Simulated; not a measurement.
**BP: rattled cells**

This session takes BP and sets out to see what random moves of the atoms cost.

Program: an electronic-structure code. Level of theory: DFT PBE, scalar-relativistic, plane waves, PAW. These are calculated values, not measurements.

## 1. The starting structure

It takes space group F-43m (No. 216, cubic). Conventional cell: a = 4.538 Å, b = 4.538 Å, c = 4.538 Å, α = 90.00°, β = 90.00°, γ = 90.00°. Around B (site symmetry -43m) lie 4 P at 1.97 Å. Around P (site symmetry -43m) lie 4 B at 1.97 Å.

Structure file:

```cif
data_structure
_symmetry_space_group_name_H-M 'P 1'
_symmetry_Int_Tables_number 1
_cell_length_a 4.5380
_cell_length_b 4.5380
_cell_length_c 4.5380
_cell_angle_alpha 90.000
_cell_angle_beta 90.000
_cell_angle_gamma 90.000
_cell_volume 93.45
loop_
_atom_site_label
_atom_site_type_symbol
_atom_site_fract_x
_atom_site_fract_y
_atom_site_fract_z
_atom_site_occupancy
B1 B 0.00000 0.50000 0.50000 1
B2 B 0.50000 0.00000 0.50000 1
B3 B 0.50000 0.50000 0.00000 1
B4 B 0.00000 0.00000 0.00000 1
P1 P 0.75000 0.75000 0.75000 1
P2 P 0.25000 0.25000 0.75000 1
P3 P 0.25000 0.75000 0.25000 1
P4 P 0.75000 0.25000 0.25000 1
```

The cell is taken as given, not relaxed at this level.

## 2. Zero of energy

The cell is repeated 4 times, 8 atoms in all. Reference values: F = -3649.7867 eV; pressure 1.13 GPa; largest force 0.000 eV/Å; gap on the mesh 1.24 eV. It was computed beforehand with the settings of the runs below.

## 3. The scan: rattled cells

All atoms are moved at random with no net shift, in some cells together with a random strain.

## 4. At rms move = 0.171 Å

Input file input.yaml:

```yaml
crystal:
  lattice:
    - [4.5185967656, 0.0832047552, -0.0590250302]
    - [-0.0832047552, -4.6363855539, 0.1656538861]
    - [0.0590250302, 0.1656538861, -4.8096902118]
  atoms:
    - { symbol: B, position: [0.0311831148, 0.4988033892, 0.4857680748] }
    - { symbol: B, position: [0.5274835825, 0.0473361002, 0.4860556342] }
    - { symbol: B, position: [0.488029069, 0.532502254, 0.0140161327] }
    - { symbol: B, position: [-0.0019844237, -0.0148898444, -0.0080681073] }
    - { symbol: P, position: [0.7274170341, 0.7140807241, 0.7815008772] }
    - { symbol: P, position: [0.2193950021, 0.2407437192, 0.7467024926] }
    - { symbol: P, position: [0.273733803, 0.7471441322, 0.2336450662] }
    - { symbol: P, position: [0.7347428183, 0.2342795255, 0.2603798295] }
basis:
  ecutwfc: 420
kpoints:
  mp_grid: { grid: [6, 6, 6] }
hamiltonian:
  xc: pbe
scf:
  occupations: { method: gaussian, width: 0.05 }
output:
  forces: true
  stress: true
  eigenvalues: true
```

Started as:

```sh
$ dft run input.yaml --threads 2 --pin off --max-ram 5120MiB --backend cpu --events-out ev --progress --plain --runs-dir out
```

The log of the run (excerpt; [...] marks lines left out):

```text
Warning: RAYON_NUM_THREADS=2 ignored (pool sized by the plan → 2); use --threads N
[...]
Pseudopotentials: kind: paw
Pseudopotential: B, paw, valence charge 3, recommended cutoff 420 eV (normal), B.paw
Pseudopotential: P, paw, valence charge 5, recommended cutoff 420 eV (normal), P.paw
Functional definition: PBE
[...]
Crystal: 8 atoms, lattice volume = 100.591 Å³
Basis set: ecut = 420 eV, 1953 PW (Γ), exchange–correlation on 64×64×72 points (8 copies of the dense FFT grid, shifted against one another)
Bands: 24, of which v1, the nominal top of the filled ones, is band 16 counted from 1 (15 counted from 0)
Symmetry: 1 space group operations
Space group: P1 (ITA 1), of the structure as read, at distance tolerance 4.7e-5 Å
k-points: 112 of 216 (time reversal used)
[...]
SCF iter   1: F=—  HF=-3646.077833 eV  |F-HF|=—  |Δ(HF+E_count)|=         —  Δρ=2.34e-3  dr2=4.97e-3  ethr=1.77e-3  ⟨swp⟩=7.5  Hψ=16951  notcnv=0  defer=30
[...]
SCF iter   7: F=-3646.079266 eV  HF=-3646.079266 eV  |F-HF|=1.42e-9  |Δ(HF+E_count)|=   9.62e-9  Δρ=2.16e-6  dr2=7.23e-9  ethr=3.13e-10  ⟨swp⟩=10.8  Hψ=13139  notcnv=0
[...]
SCF converged after 7 iterations
Free energy (F): -3646.079266 eV
[...]
E sigma→0 (E₀):  -3646.078871 eV
Entropy (-TS):   -0.000791 eV (-0.099 meV/atom)
Fermi energy:    8.653726 eV
[...]
--- Forces (eV/Å), atoms counted from 1 ---
  atom   1  B     -2.20261367     0.53714185    -0.90638535
  atom   2  B     -4.72222031     4.99007299    -4.28276033
  atom   3  B      0.73215313     6.04126143     1.59397449
  atom   4  B     -0.76712742     0.33126890    -0.78429361
  atom   5  P      3.43809373    -3.02207550     3.96373506
  atom   6  P      2.20145719    -1.06693627     0.42183637
  atom   7  P     -3.33667964    -3.72907120    -3.83418734
  atom   8  P      4.65696165    -4.08167504     3.82808958
[...]
--- Stress (GPa, compression-positive) ---
        3.911841      -5.268622      12.918422
       -5.268621       0.710858       3.564695
       12.918422       3.564693      -4.953062
  P = ⅓ Tr σ = -0.1101 GPa (-1.101 kbar)
--- Band table (eV; the first three rows and the last of 112) ---
  k-point 0: bands = ["-6.7380", "-2.8023", "-2.6024", "-1.9747", "-0.0145", "0.1838", "0.3754", "3.6823", "3.9246", "4.3103", "4.6211", "4.8549", "4.9927", "6.9911", "8.0414", "8.8416", "9.0742", "9.3489", "9.6747", "10.0276", "10.2154", "10.5251", "10.8158", "11.9510"]
[...]
```

It took 12 s on 2 threads of Arm Neoverse V2, shared host; peak memory 0.46 GiB.

## 5. Point rms move = 0.306 Å

Input file input.yaml:

```yaml
crystal:
  lattice:
    - [4.5729561316, 0.0176608512, -0.0135145442]
    - [-0.0176608512, -4.5350308973, 0.021880723]
    - [0.0135145442, 0.021880723, -4.4456688466]
  atoms:
    - { symbol: B, position: [0.0289152706, 0.5047379148, 0.4653065537] }
    - { symbol: B, position: [0.5164682223, -0.0446400911, 0.4520914749] }
    - { symbol: B, position: [0.4853791382, 0.5708409205, 0.0040189256] }
    - { symbol: B, position: [-0.085342053, 0.0163525841, -0.0300000845] }
    - { symbol: P, position: [0.7268805673, 0.7506817889, 0.7667511362] }
    - { symbol: P, position: [0.2882614217, 0.2300756271, 0.7097585608] }
    - { symbol: P, position: [0.2469793742, 0.7159086785, 0.3127767849] }
    - { symbol: P, position: [0.7924580587, 0.2560425772, 0.3192966485] }
basis:
  ecutwfc: 420
kpoints:
  mp_grid: { grid: [6, 6, 6] }
hamiltonian:
  xc: pbe
scf:
  occupations: { method: gaussian, width: 0.05 }
output:
  forces: true
  stress: true
  eigenvalues: true
```

Started as:

```sh
$ dft run input.yaml --threads 2 --pin off --max-ram 5120MiB --backend cpu --events-out ev --progress --plain --runs-dir out
```

The log of the run (excerpt; [...] marks lines left out):

```text
Warning: RAYON_NUM_THREADS=2 ignored (pool sized by the plan → 2); use --threads N
[...]
Pseudopotentials: kind: paw
Pseudopotential: B, paw, valence charge 3, recommended cutoff 420 eV (normal), B.paw
Pseudopotential: P, paw, valence charge 5, recommended cutoff 420 eV (normal), P.paw
Functional definition: PBE
[...]
Crystal: 8 atoms, lattice volume = 92.192 Å³
Basis set: ecut = 420 eV, 1809 PW (Γ), exchange–correlation on 64×64×60 points (8 copies of the dense FFT grid, shifted against one another)
Bands: 24, of which v1, the nominal top of the filled ones, is band 16 counted from 1 (15 counted from 0)
Symmetry: 1 space group operations
Space group: P1 (ITA 1), of the structure as read, at distance tolerance 4.5e-5 Å
k-points: 112 of 216 (time reversal used)
[...]
SCF converged after 7 iterations
Free energy (F): -3641.208820 eV
[...]
E sigma→0 (E₀):  -3641.208292 eV
Entropy (-TS):   -0.001055 eV (-0.132 meV/atom)
Fermi energy:    9.837875 eV
[...]
--- Forces (eV/Å), atoms counted from 1 ---
  atom   1  B     -4.83973570     5.19524212    -9.64003313
  atom   2  B      1.55215360    -3.30803293    -3.69016843
  atom   3  B     -1.84527596     5.32009711    -1.42496346
  atom   4  B      5.12349908    -3.40397693    -2.74427219
  atom   5  P      1.36357737     0.46622362     3.65894450
  atom   6  P     -2.11050909    -0.82237476    -3.07999081
  atom   7  P      4.94044694    -6.93847931    10.05754872
  atom   8  P     -4.18418144     3.49129742     6.86294080
[...]
--- Stress (GPa, compression-positive) ---
       27.314239     -28.843655       4.123378
      -28.843656      27.925027      -3.714908
        4.123384      -3.714914      20.862606
  P = ⅓ Tr σ = 25.3673 GPa (253.673 kbar)
--- Band table (eV; the first three rows and the last of 112) ---
[... band rows left out ...]
[...]
```

Wall time 11 s (2 threads of Arm Neoverse V2, shared host); peak memory 0.44 GiB.

## 6. Point rms move = 0.052 Å

Input file input.yaml:

```yaml
crystal:
  lattice:
    - [4.4127076318, 0.0101618513, -0.140322116]
    - [-0.0101618513, -4.7016546363, -0.0848216043]
    - [0.140322116, -0.0848216043, -4.6328313442]
  atoms:
    - { symbol: B, position: [-0.0015600569, 0.4976145776, 0.4898636226] }
    - { symbol: B, position: [0.5066715876, -0.0018453288, 0.4981708207] }
    - { symbol: B, position: [0.4963878307, 0.4861968465, 0.0041261147] }
    - { symbol: B, position: [-0.0063936664, 0.0022389583, 0.0069500421] }
    - { symbol: P, position: [0.7552604456, 0.7544476766, 0.7460486916] }
    - { symbol: P, position: [0.2513784576, 0.2514880811, 0.7649522823] }
    - { symbol: P, position: [0.255675432, 0.7510300144, 0.2505085017] }
    - { symbol: P, position: [0.7425799699, 0.2588291743, 0.2393799243] }
basis:
  ecutwfc: 420
kpoints:
  mp_grid: { grid: [6, 6, 6] }
hamiltonian:
  xc: pbe
scf:
  occupations: { method: gaussian, width: 0.05 }
output:
  forces: true
  stress: true
  eigenvalues: true
```

Started as:

```sh
$ dft run input.yaml --threads 2 --pin off --max-ram 5120MiB --backend cpu --events-out ev --progress --plain --runs-dir out
```

The log of the run (excerpt; [...] marks lines left out):

```text
[...]
SCF converged after 6 iterations
Free energy (F): -3649.091271 eV
[...]
E sigma→0 (E₀):  -3649.091242 eV
Entropy (-TS):   -0.000057 eV (-0.007 meV/atom)
Fermi energy:    9.528586 eV
[...]
--- Forces (eV/Å), atoms counted from 1 ---
  atom   1  B      0.05287453     0.03550368    -0.94909976
  atom   2  B     -0.64429124    -0.20108651    -0.48492351
  atom   3  B     -0.08568100    -1.66478977     0.77624534
  atom   4  B      0.23197909     0.59633946     0.27267504
  atom   5  P     -0.14952859     0.49452117    -0.15779511
  atom   6  P     -0.14507440     0.20309529     1.77918905
  atom   7  P     -0.16343065    -0.22096763     0.07070199
  atom   8  P      0.90314984     0.75739588    -1.30699432
[...]
--- Stress (GPa, compression-positive) ---
        6.947904      -0.828534      10.581191
       -0.828534      -9.405674      -6.333337
       10.581192      -6.333337      -4.284922
  P = ⅓ Tr σ = -2.2476 GPa (-22.476 kbar)
--- Band table (eV; the first three rows and the last of 112) ---
  k-point 0: bands = ["-6.3392", "-1.9254", "-1.6826", "-1.2412", "0.1966", "0.4378", "0.8149", "4.2703", "4.5940", "4.8365", "4.9440", "5.1035", "5.7562", "8.5266", "8.7331", "9.4653", "9.6273", "9.9774", "10.3151", "10.4837", "10.8093", "11.5407", "11.7003"]
[...]
```

It took 10 s on 2 threads of Arm Neoverse V2, shared host; peak memory 0.45 GiB.

## 7. rms move = 0.194 Å

Input file input.yaml:

```yaml
crystal:
  lattice:
    - [4.538, 0.0, 0.0]
    - [0.0, -4.538, 0.0]
    - [0.0, 0.0, -4.538]
  atoms:
    - { symbol: B, position: [-0.012926122, 0.5443897145, 0.5258204162] }
    - { symbol: B, position: [0.5030937569, 0.0219310087, 0.524484142] }
    - { symbol: B, position: [0.4504294915, 0.4972662229, -0.0060915739] }
    - { symbol: B, position: [0.0218520076, 0.0216664088, -0.0069140197] }
    - { symbol: P, position: [0.7497826016, 0.6994727079, 0.7666935384] }
    - { symbol: P, position: [0.2867468227, 0.247268599, 0.7379797465] }
    - { symbol: P, position: [0.2497313574, 0.7253177207, 0.2030897528] }
    - { symbol: P, position: [0.7512900844, 0.2426876175, 0.2549379977] }
basis:
  ecutwfc: 420
kpoints:
  mp_grid: { grid: [6, 6, 6] }
hamiltonian:
  xc: pbe
scf:
  occupations: { method: gaussian, width: 0.05 }
output:
  forces: true
  stress: true
  eigenvalues: true
```

Started as:

```sh
$ dft run input.yaml --threads 2 --pin off --max-ram 5120MiB --backend cpu --events-out ev --progress --plain --runs-dir out
```

The log of the run (excerpt; [...] marks lines left out):

```text
Warning: RAYON_NUM_THREADS=2 ignored (pool sized by the plan → 2); use --threads N
[...]
Pseudopotentials: kind: paw
Pseudopotential: B, paw, valence charge 3, recommended cutoff 420 eV (normal), B.paw
Pseudopotential: P, paw, valence charge 5, recommended cutoff 420 eV (normal), P.paw
Functional definition: PBE
[...]
Crystal: 8 atoms, lattice volume = 93.453 Å³
Basis set: ecut = 420 eV, 1839 PW (Γ), exchange–correlation on 64×64×64 points (8 copies of the dense FFT grid, shifted against one another)
Bands: 24, of which v1, the nominal top of the filled ones, is band 16 counted from 1 (15 counted from 0)
Symmetry: 1 space group operations
Space group: P1 (ITA 1), of the structure as read, at distance tolerance 4.5e-5 Å
k-points: 112 of 216 (time reversal used)
[...]
SCF converged after 7 iterations
Free energy (F): -3645.453626 eV
[...]
E sigma→0 (E₀):  -3645.453361 eV
Entropy (-TS):   -0.000531 eV (-0.066 meV/atom)
Fermi energy:    9.957514 eV
[...]
--- Forces (eV/Å), atoms counted from 1 ---
  atom   1  B      3.89736042     4.91447652     5.34597720
  atom   2  B      3.20886912     4.68562192     3.70111780
  atom   3  B      6.42624027     3.08463159     0.87979268
  atom   4  B     -1.13956077     1.73469245     0.07806172
  atom   5  P     -2.77318291    -6.43883069    -2.30221100
  atom   6  P     -6.07356620    -1.23366157    -0.65423694
  atom   7  P     -3.67144839    -5.73840868    -6.48409427
  atom   8  P      0.12529210    -1.00853642    -0.56440925
[...]
--- Stress (GPa, compression-positive) ---
       11.036319       8.231259      11.847679
        8.231257      10.955139      13.871726
       11.847674      13.871726      13.596881
  P = ⅓ Tr σ = 11.8628 GPa (118.628 kbar)
--- Band table (eV; the first three rows and the last of 112) ---
[... band rows left out ...]
[...]
```

Run time: 11 s. Hardware: 2 threads of Arm Neoverse V2, shared host; peak memory 0.45 GiB.

## 8. At rms move = 0.210 Å

Input file input.yaml:

```yaml
crystal:
  lattice:
    - [4.641948783, -0.0310232658, -0.0372520672]
    - [0.0310232658, -4.606019669, 0.0363367385]
    - [0.0372520672, 0.0363367385, -4.4907114394]
  atoms:
    - { symbol: B, position: [0.0345398385, 0.5000950048, 0.545544176] }
    - { symbol: B, position: [0.5292399032, -0.0171577249, 0.501183502] }
    - { symbol: B, position: [0.5167847067, 0.5263789324, -0.0135098278] }
    - { symbol: B, position: [-0.0112525111, -0.0158695364, -0.0247186313] }
    - { symbol: P, position: [0.7132741873, 0.7580428878, 0.7494367823] }
    - { symbol: P, position: [0.2685259945, 0.2682372192, 0.7094032046] }
    - { symbol: P, position: [0.2702996147, 0.742080396, 0.2485599688] }
    - { symbol: P, position: [0.6785882664, 0.238192821, 0.2841008255] }
basis:
  ecutwfc: 420
kpoints:
  mp_grid: { grid: [6, 6, 6] }
hamiltonian:
  xc: pbe
scf:
  occupations: { method: gaussian, width: 0.05 }
output:
  forces: true
  stress: true
  eigenvalues: true
```

Started as:

```sh
$ dft run input.yaml --threads 2 --pin off --max-ram 5120MiB --backend cpu --events-out ev --progress --plain --runs-dir out
```

The log of the run (excerpt; [...] marks lines left out):

```text
[...]
SCF converged after 7 iterations
Free energy (F): -3644.795574 eV
[...]
E sigma→0 (E₀):  -3644.795262 eV
Entropy (-TS):   -0.000623 eV (-0.078 meV/atom)
Fermi energy:    9.430249 eV
[...]
--- Forces (eV/Å), atoms counted from 1 ---
  atom   1  B     -4.57710646    -3.08608595     4.55530981
  atom   2  B     -5.48100796     0.96940712    -0.05145656
  atom   3  B     -2.68739043     3.65010069    -1.93253788
  atom   4  B      0.47521299    -1.62937375    -1.71710305
  atom   5  P      6.71718922     0.90559996    -0.72945756
  atom   6  P      0.94297411     4.02675273    -5.44944801
  atom   7  P     -2.95514243    -0.88624550     0.20024555
  atom   8  P      7.56532661    -3.95015708     5.12443803
[...]
--- Stress (GPa, compression-positive) ---
        2.969798       1.947104       2.006581
        1.947105      11.909082     -10.748323
        2.006579     -10.748324      11.850882
  P = ⅓ Tr σ = 8.9099 GPa (89.099 kbar)
--- Band table (eV; the first three rows and the last of 112) ---
  k-point 0: bands = ["-6.7853", "-2.6485", "-1.9459", "-1.7413", "-0.1011", "0.5079", "1.1726", "3.8497", "4.2847", "4.5140", "4.7762", "5.2093", "5.3803", "8.1752", "8.6898", "9.0334", "9.4195", "9.7740", "10.1802", "10.6598", "10.7671", "11.0774", "12.3412", "13.0662"]
[...]
```

Run time: 11 s. Hardware: 2 threads of Arm Neoverse V2, shared host; peak memory 0.45 GiB.

## 9. All points together

Collected from the runs (energy zero: the undisturbed cell):

```
rms move (Å)  ΔE (meV/atom)  largest force (eV/Å)  shortest distance (Å)  pressure (GPa)  gap on the mesh (eV)
       0.000            0.0                  0.00                   1.97             1.1                  1.24
       0.052           86.9                  1.84                   1.89            -2.2                  0.14
       0.171          463.4                  8.10                   1.68            -0.1                  0.00
       0.194          541.6                  9.40                   1.67            11.9                  0.00
       0.210          623.9                  9.95                   1.69             8.9                  0.00
       0.306         1072.2                 13.18                   1.54            25.4                  0.00
```

Where the gap reads zero, the mesh chosen for the insulator is on the coarse side.

## 10. Results

```
      quantity                                      value
costliest cell  1072.2 meV/atom at an rms move of 0.306 Å
```

What this shows: The cost runs from 86.9 to 1072.2 meV/atom. Energy over the square of the rms move lies between 11.5 and 32.3 eV/Å² per atom; a harmonic solid under isotropic random moves would keep it roughly constant, while strain and close contacts change it. The gap on the mesh, 1.24 eV at the start, reads zero at rms move = 0.171.
